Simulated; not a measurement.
# CBr (doublet): PBE, BLYP, r2SCAN, B97M-V, PBE0, B3LYP, wB97M-V, B2PLYP over vertical spin and charge gaps, def2-QZVPP, part 2 of 3

Gaussian basis; def2-QZVPP, all electrons in the functionals, frozen cores in the correlation of double hybrids and RPA. The steps go on from the part before.

## (14) B97M-V, charge 0, doublet

in.yaml

```yaml
crystal:
  periodic: [false, false, false]
  atoms:
    - {symbol: C, position_ang: [0.000000, 0.000000, 0.000000]}
    - {symbol: Br, position_ang: [0.000000, 0.000000, 1.815200]}
basis:
  gaussian: {orbitals: "def2-QZVPP.json"}
magnetization: {spin_polarized: true, initial_magnetization: 1}
hamiltonian: {xc: {name: B97M-V}}
```

The run is started by

```sh
> dft run in.yaml --threads 1 --pin off --events-out ev --progress --plain --max-ram 2393MiB
```

Standard output, shortened:

```text
Functional definition: B97M-V
  name "B97M-V"
  cite "Mardirossian & Head-Gordon, J. Chem. Phys. 142, 074111 (2015) doi:10.1063/1.4907719"
  cite "Becke, J. Chem. Phys. 107, 8554 (1997) doi:10.1063/1.475007"
  cite "Vydrov & Van Voorhis, J. Chem. Phys. 133, 244103 (2010) doi:10.1063/1.3521275"
  # Of w^i u^j: cxij and so on, Table III.
[...]
  gx(w, u) = cx00 + cx01*u + cx02*u^2 + (cx10 + cx11*u)*w
[...]
  gos(w, u) = cos00 + cos01*u + cos03*u^3 + cos10*w + cos32*w^3*u^2
[...]
      + integral(e_c_pw_mod_opposite_spin*gos(b97_w_opposite, b97_u_opposite)) + vv10(b, c)
640 factors; their error is unknown
[...]
mean field -71067.77305755 eV, -2611.6924883981 hartree, gradient 2.4e-5 eV, S^2 0.757080; 1 other end points of the search recorded, 0 dependent functions left out
reference -71067.77310030 eV, -2611.6924899692 hartree; 21, 20 occupied and 125, 126 virtual orbitals, 640 factors
Total energy: -71067.77310030 eV, -2611.6924899692 hartree
```

It took 12 s on 1 thread of Arm Neoverse V2, shared host; peak memory 0.27 GiB.

From the report: ⟨S²⟩ of the determinant 0.757 (pure doublet: 0.75).

## (15) B97M-V, charge 0, quartet

Edit in.yaml of step 14 so:

```diff
@@ -7,3 +7,3 @@
   gaussian: {orbitals: "def2-QZVPP.json"}
-magnetization: {spin_polarized: true, initial_magnetization: 1}
+magnetization: {spin_polarized: true, initial_magnetization: 3}
 hamiltonian: {xc: {name: B97M-V}}
```

Same command.

Standard output, shortened:

```text
Functional definition: B97M-V
  name "B97M-V"
  cite "Mardirossian & Head-Gordon, J. Chem. Phys. 142, 074111 (2015) doi:10.1063/1.4907719"
  cite "Becke, J. Chem. Phys. 107, 8554 (1997) doi:10.1063/1.475007"
  cite "Vydrov & Van Voorhis, J. Chem. Phys. 133, 244103 (2010) doi:10.1063/1.3521275"
  # Of w^i u^j: cxij and so on, Table III.
[...]
  gx(w, u) = cx00 + cx01*u + cx02*u^2 + (cx10 + cx11*u)*w
[...]
  gos(w, u) = cos00 + cos01*u + cos03*u^3 + cos10*w + cos32*w^3*u^2
[...]
      + integral(e_c_pw_mod_opposite_spin*gos(b97_w_opposite, b97_u_opposite)) + vv10(b, c)
640 factors; their error is unknown
[...]
mean field -71065.64194294 eV, -2611.6141713807 hartree, gradient 6.4e-5 eV, S^2 3.757253; 2 other end points of the search recorded, 0 dependent functions left out
reference -71065.64198750 eV, -2611.6141730185 hartree; 22, 19 occupied and 124, 127 virtual orbitals, 640 factors
Total energy: -71065.64198750 eV, -2611.6141730185 hartree
```

Wall time 18 s (1 thread of Arm Neoverse V2, shared host); peak memory 0.29 GiB.

From the report: ⟨S²⟩ of the determinant 3.757 (pure quartet: 3.75).

From charge 0, doublet: +2.131 eV.

## (16) B97M-V, charge 1, singlet

Edit in.yaml of step 15 so:

```diff
@@ -7,3 +7,4 @@
   gaussian: {orbitals: "def2-QZVPP.json"}
-magnetization: {spin_polarized: true, initial_magnetization: 3}
+total_charge: 1
+magnetization: {spin_polarized: true, initial_magnetization: 0}
 hamiltonian: {xc: {name: B97M-V}}
```

Launched as before.

Standard output, shortened:

```text
Functional definition: B97M-V
  name "B97M-V"
  cite "Mardirossian & Head-Gordon, J. Chem. Phys. 142, 074111 (2015) doi:10.1063/1.4907719"
  cite "Becke, J. Chem. Phys. 107, 8554 (1997) doi:10.1063/1.475007"
  cite "Vydrov & Van Voorhis, J. Chem. Phys. 133, 244103 (2010) doi:10.1063/1.3521275"
  # Of w^i u^j: cxij and so on, Table III.
[...]
  gx(w, u) = cx00 + cx01*u + cx02*u^2 + (cx10 + cx11*u)*w
[...]
  gos(w, u) = cos00 + cos01*u + cos03*u^3 + cos10*w + cos32*w^3*u^2
[...]
      + integral(e_c_pw_mod_opposite_spin*gos(b97_w_opposite, b97_u_opposite)) + vv10(b, c)
640 factors; their error is unknown
[...]
mean field -71058.79684126 eV, -2611.3626185338 hartree, gradient 1.4e-5 eV, S^2 0.000000; 0 other end points of the search recorded, 0 dependent functions left out
reference -71058.79688508 eV, -2611.3626201444 hartree; 20, 20 occupied and 126, 126 virtual orbitals, 640 factors
Total energy: -71058.79688508 eV, -2611.3626201444 hartree
```

Run time: 7 s. Hardware: 1 thread of Arm Neoverse V2, shared host.

From the report: ⟨S²⟩ of the determinant 0.000 (pure singlet: 0.00).

From charge 0, doublet: +8.976 eV.

## (17) B97M-V, charge 1, triplet

Edit in.yaml of step 16 so:

```diff
@@ -8,3 +8,3 @@
 total_charge: 1
-magnetization: {spin_polarized: true, initial_magnetization: 0}
+magnetization: {spin_polarized: true, initial_magnetization: 2}
 hamiltonian: {xc: {name: B97M-V}}
```

Launched as before.

Standard output, shortened:

```text
Functional definition: B97M-V
  name "B97M-V"
  cite "Mardirossian & Head-Gordon, J. Chem. Phys. 142, 074111 (2015) doi:10.1063/1.4907719"
  cite "Becke, J. Chem. Phys. 107, 8554 (1997) doi:10.1063/1.475007"
  cite "Vydrov & Van Voorhis, J. Chem. Phys. 133, 244103 (2010) doi:10.1063/1.3521275"
  # Of w^i u^j: cxij and so on, Table III.
[...]
  gx(w, u) = cx00 + cx01*u + cx02*u^2 + (cx10 + cx11*u)*w
[...]
  gos(w, u) = cos00 + cos01*u + cos03*u^3 + cos10*w + cos32*w^3*u^2
[...]
      + integral(e_c_pw_mod_opposite_spin*gos(b97_w_opposite, b97_u_opposite)) + vv10(b, c)
640 factors; their error is unknown
[...]
mean field -71056.18897869 eV, -2611.2667813521 hartree, gradient 5.6e-5 eV, S^2 2.061222; 8 other end points of the search recorded, 0 dependent functions left out
reference -71056.18902714 eV, -2611.2667831325 hartree; 21, 19 occupied and 125, 127 virtual orbitals, 640 factors
Total energy: -71056.18902714 eV, -2611.2667831325 hartree
```

Wall time 38 s (1 thread of Arm Neoverse V2, shared host); peak memory 0.3 GiB.

From the report: ⟨S²⟩ of the determinant 2.061 (pure triplet: 2.00).

From charge 0, doublet: +11.584 eV.

## (18) PBE0, charge 0, doublet

in.yaml

```yaml
crystal:
  periodic: [false, false, false]
  atoms:
    - {symbol: C, position_ang: [0.000000, 0.000000, 0.000000]}
    - {symbol: Br, position_ang: [0.000000, 0.000000, 1.815200]}
basis:
  gaussian: {orbitals: "def2-QZVPP.json"}
magnetization: {spin_polarized: true, initial_magnetization: 1}
hamiltonian: {xc: {name: PBE0}}
output: {orbitals: {seedname: orbitals}}
```

Launched as before.

Standard output, shortened:

```text
Functional definition: PBE0
  name "PBE0"
  cite "Adamo & Barone, J. Chem. Phys. 110, 6158 (1999) doi:10.1063/1.478522"
  cite "Perdew, Burke & Ernzerhof, Phys. Rev. Lett. 77, 3865 (1996) doi:10.1103/PhysRevLett.77.3865"
  parent pbe
[...]
718 factors; their error is unknown
[...]
mean field -71070.93950988 eV, -2611.8088533750 hartree, gradient 6.0e-5 eV, S^2 0.756055; 1 other end points of the search recorded, 0 dependent functions left out
reference -71070.93953147 eV, -2611.8088541686 hartree; 21, 20 occupied and 125, 126 virtual orbitals, 718 factors
Total energy: -71070.93953147 eV, -2611.8088541686 hartree
```

Wall time 3.9 s (1 thread of Arm Neoverse V2, shared host); peak memory 0.26 GiB.

From the report: ⟨S²⟩ of the determinant 0.756 (pure doublet: 0.75).

## (19) PBE0, charge 0, quartet

Edit in.yaml of step 18 so:

```diff
@@ -7,3 +7,3 @@
   gaussian: {orbitals: "def2-QZVPP.json"}
-magnetization: {spin_polarized: true, initial_magnetization: 1}
+magnetization: {spin_polarized: true, initial_magnetization: 3}
 hamiltonian: {xc: {name: PBE0}}
```

The command is unchanged.

Standard output, shortened:

```text
Functional definition: PBE0
  name "PBE0"
  cite "Adamo & Barone, J. Chem. Phys. 110, 6158 (1999) doi:10.1063/1.478522"
  cite "Perdew, Burke & Ernzerhof, Phys. Rev. Lett. 77, 3865 (1996) doi:10.1103/PhysRevLett.77.3865"
  parent pbe
[...]
718 factors; their error is unknown
[...]
mean field -71068.96727832 eV, -2611.7363752019 hartree, gradient 3.1e-5 eV, S^2 3.756102; 0 other end points of the search recorded, 0 dependent functions left out
reference -71068.96730095 eV, -2611.7363760338 hartree; 22, 19 occupied and 124, 127 virtual orbitals, 718 factors
Total energy: -71068.96730095 eV, -2611.7363760338 hartree
```

Wall time 2.9 s (1 thread of Arm Neoverse V2, shared host); peak memory 0.26 GiB.

From the report: ⟨S²⟩ of the determinant 3.756 (pure quartet: 3.75).

From charge 0, doublet: +1.972 eV.

## (20) PBE0, charge 1, singlet

Edit in.yaml of step 19 so:

```diff
@@ -7,3 +7,4 @@
   gaussian: {orbitals: "def2-QZVPP.json"}
-magnetization: {spin_polarized: true, initial_magnetization: 3}
+total_charge: 1
+magnetization: {spin_polarized: true, initial_magnetization: 0}
 hamiltonian: {xc: {name: PBE0}}
```

Launched as before.

Standard output, shortened:

```text
Functional definition: PBE0
  name "PBE0"
  cite "Adamo & Barone, J. Chem. Phys. 110, 6158 (1999) doi:10.1063/1.478522"
  cite "Perdew, Burke & Ernzerhof, Phys. Rev. Lett. 77, 3865 (1996) doi:10.1103/PhysRevLett.77.3865"
  parent pbe
[...]
718 factors; their error is unknown
[...]
mean field -71061.79996619 eV, -2611.4729813396 hartree, gradient 1.2e-5 eV, S^2 0.000000; 1 other end points of the search recorded, 0 dependent functions left out
reference -71061.79998836 eV, -2611.4729821543 hartree; 20, 20 occupied and 126, 126 virtual orbitals, 718 factors
Total energy: -71061.79998836 eV, -2611.4729821543 hartree
```

It took 3.6 s on 1 thread of Arm Neoverse V2, shared host; peak memory 0.26 GiB.

From the report: ⟨S²⟩ of the determinant 0.000 (pure singlet: 0.00).

From charge 0, doublet: +9.140 eV.

## (21) PBE0, charge 1, triplet

Edit in.yaml of step 20 so:

```diff
@@ -8,3 +8,3 @@
 total_charge: 1
-magnetization: {spin_polarized: true, initial_magnetization: 0}
+magnetization: {spin_polarized: true, initial_magnetization: 2}
 hamiltonian: {xc: {name: PBE0}}
```

The command is unchanged.

Standard output, shortened:

```text
Functional definition: PBE0
  name "PBE0"
  cite "Adamo & Barone, J. Chem. Phys. 110, 6158 (1999) doi:10.1063/1.478522"
  cite "Perdew, Burke & Ernzerhof, Phys. Rev. Lett. 77, 3865 (1996) doi:10.1103/PhysRevLett.77.3865"
  parent pbe
[...]
718 factors; their error is unknown
[...]
mean field -71059.39503072 eV, -2611.3846015912 hartree, gradient 4.5e-5 eV, S^2 2.045305; 0 other end points of the search recorded, 0 dependent functions left out
reference -71059.39505566 eV, -2611.3846025078 hartree; 21, 19 occupied and 125, 127 virtual orbitals, 718 factors
Total energy: -71059.39505566 eV, -2611.3846025078 hartree
```

Run time: 3.4 s. Hardware: 1 thread of Arm Neoverse V2, shared host; peak memory 0.26 GiB.

From the report: ⟨S²⟩ of the determinant 2.045 (pure triplet: 2.00).

From charge 0, doublet: +11.544 eV.

## (22) B3LYP, charge 0, doublet

in.yaml

```yaml
crystal:
  periodic: [false, false, false]
  atoms:
    - {symbol: C, position_ang: [0.000000, 0.000000, 0.000000]}
    - {symbol: Br, position_ang: [0.000000, 0.000000, 1.815200]}
basis:
  gaussian: {orbitals: "def2-QZVPP.json"}
magnetization: {spin_polarized: true, initial_magnetization: 1}
hamiltonian: {xc: {name: B3LYP}}
```

Launched as before.

Standard output, shortened:

```text
Functional definition: B3LYP
  name "B3LYP"
  cite "Stephens, Devlin, Chabalowski & Frisch, J. Phys. Chem. 98, 11623 (1994) doi:10.1021/j100096a001"
  cite "Becke, Phys. Rev. A 38, 3098 (1988) doi:10.1103/PhysRevA.38.3098"
  cite "Lee, Yang & Parr, Phys. Rev. B 37, 785 (1988) doi:10.1103/PhysRevB.37.785"
  cite "Vosko, Wilk & Nusair, Can. J. Phys. 58, 1200 (1980) doi:10.1139/p80-159"
[...]
713 factors; their error is unknown
[...]
mean field -71081.25565448 eV, -2612.1879646966 hartree, gradient 5.4e-5 eV, S^2 0.755037; 0 other end points of the search recorded, 0 dependent functions left out
reference -71081.25582984 eV, -2612.1879711410 hartree; 21, 20 occupied and 125, 126 virtual orbitals, 713 factors
Total energy: -71081.25582984 eV, -2612.1879711410 hartree
```

Run time: 3.5 s. Hardware: 1 thread of Arm Neoverse V2, shared host; peak memory 0.26 GiB.

From the report: ⟨S²⟩ of the determinant 0.755 (pure doublet: 0.75).

## (23) B3LYP, charge 0, quartet

Edit in.yaml of step 22 so:

```diff
@@ -7,3 +7,3 @@
   gaussian: {orbitals: "def2-QZVPP.json"}
-magnetization: {spin_polarized: true, initial_magnetization: 1}
+magnetization: {spin_polarized: true, initial_magnetization: 3}
 hamiltonian: {xc: {name: B3LYP}}
```

The command is unchanged.

Standard output, shortened:

```text
Functional definition: B3LYP
  name "B3LYP"
  cite "Stephens, Devlin, Chabalowski & Frisch, J. Phys. Chem. 98, 11623 (1994) doi:10.1021/j100096a001"
  cite "Becke, Phys. Rev. A 38, 3098 (1988) doi:10.1103/PhysRevA.38.3098"
  cite "Lee, Yang & Parr, Phys. Rev. B 37, 785 (1988) doi:10.1103/PhysRevB.37.785"
  cite "Vosko, Wilk & Nusair, Can. J. Phys. 58, 1200 (1980) doi:10.1139/p80-159"
[...]
713 factors; their error is unknown
[...]
mean field -71078.99509672 eV, -2612.1048907311 hartree, gradient 4.4e-5 eV, S^2 3.755718; 2 other end points of the search recorded, 0 dependent functions left out
reference -71078.99527257 eV, -2612.1048971935 hartree; 22, 19 occupied and 124, 127 virtual orbitals, 713 factors
Total energy: -71078.99527257 eV, -2612.1048971935 hartree
```

Run time: 6.5 s. Hardware: 1 thread of Arm Neoverse V2, shared host; peak memory 0.29 GiB.

From the report: ⟨S²⟩ of the determinant 3.756 (pure quartet: 3.75).

From charge 0, doublet: +2.261 eV.

## (24) B3LYP, charge 1, singlet

Edit in.yaml of step 23 so:

```diff
@@ -7,3 +7,4 @@
   gaussian: {orbitals: "def2-QZVPP.json"}
-magnetization: {spin_polarized: true, initial_magnetization: 3}
+total_charge: 1
+magnetization: {spin_polarized: true, initial_magnetization: 0}
 hamiltonian: {xc: {name: B3LYP}}
```

Launched as before.

Standard output, shortened:

```text
Functional definition: B3LYP
  name "B3LYP"
  cite "Stephens, Devlin, Chabalowski & Frisch, J. Phys. Chem. 98, 11623 (1994) doi:10.1021/j100096a001"
  cite "Becke, Phys. Rev. A 38, 3098 (1988) doi:10.1103/PhysRevA.38.3098"
  cite "Lee, Yang & Parr, Phys. Rev. B 37, 785 (1988) doi:10.1103/PhysRevB.37.785"
  cite "Vosko, Wilk & Nusair, Can. J. Phys. 58, 1200 (1980) doi:10.1139/p80-159"
[...]
713 factors; their error is unknown
[...]
mean field -71072.14699862 eV, -2611.8532277678 hartree, gradient 3.8e-5 eV, S^2 0.000000; 1 other end points of the search recorded, 0 dependent functions left out
reference -71072.14718061 eV, -2611.8532344559 hartree; 20, 20 occupied and 126, 126 virtual orbitals, 713 factors
Total energy: -71072.14718061 eV, -2611.8532344559 hartree
```

Wall time 3.8 s (1 thread of Arm Neoverse V2, shared host); peak memory 0.26 GiB.

From the report: ⟨S²⟩ of the determinant 0.000 (pure singlet: 0.00).

From charge 0, doublet: +9.109 eV.

## (25) B3LYP, charge 1, triplet

Edit in.yaml of step 24 so:

```diff
@@ -8,3 +8,3 @@
 total_charge: 1
-magnetization: {spin_polarized: true, initial_magnetization: 0}
+magnetization: {spin_polarized: true, initial_magnetization: 2}
 hamiltonian: {xc: {name: B3LYP}}
```

The command is unchanged.

Standard output, shortened:

```text
Functional definition: B3LYP
  name "B3LYP"
  cite "Stephens, Devlin, Chabalowski & Frisch, J. Phys. Chem. 98, 11623 (1994) doi:10.1021/j100096a001"
  cite "Becke, Phys. Rev. A 38, 3098 (1988) doi:10.1103/PhysRevA.38.3098"
  cite "Lee, Yang & Parr, Phys. Rev. B 37, 785 (1988) doi:10.1103/PhysRevB.37.785"
  cite "Vosko, Wilk & Nusair, Can. J. Phys. 58, 1200 (1980) doi:10.1139/p80-159"
[...]
713 factors; their error is unknown
[...]
mean field -71069.58270171 eV, -2611.7589915943 hartree, gradient 3.3e-5 eV, S^2 2.025343; 1 other end points of the search recorded, 0 dependent functions left out
reference -71069.58288731 eV, -2611.7589984153 hartree; 21, 19 occupied and 125, 127 virtual orbitals, 713 factors
Total energy: -71069.58288731 eV, -2611.7589984153 hartree
```

Run time: 4.2 s. Hardware: 1 thread of Arm Neoverse V2, shared host; peak memory 0.27 GiB.

From the report: ⟨S²⟩ of the determinant 2.025 (pure triplet: 2.00).

From charge 0, doublet: +11.673 eV.

(Continued in part 3 of 3.)
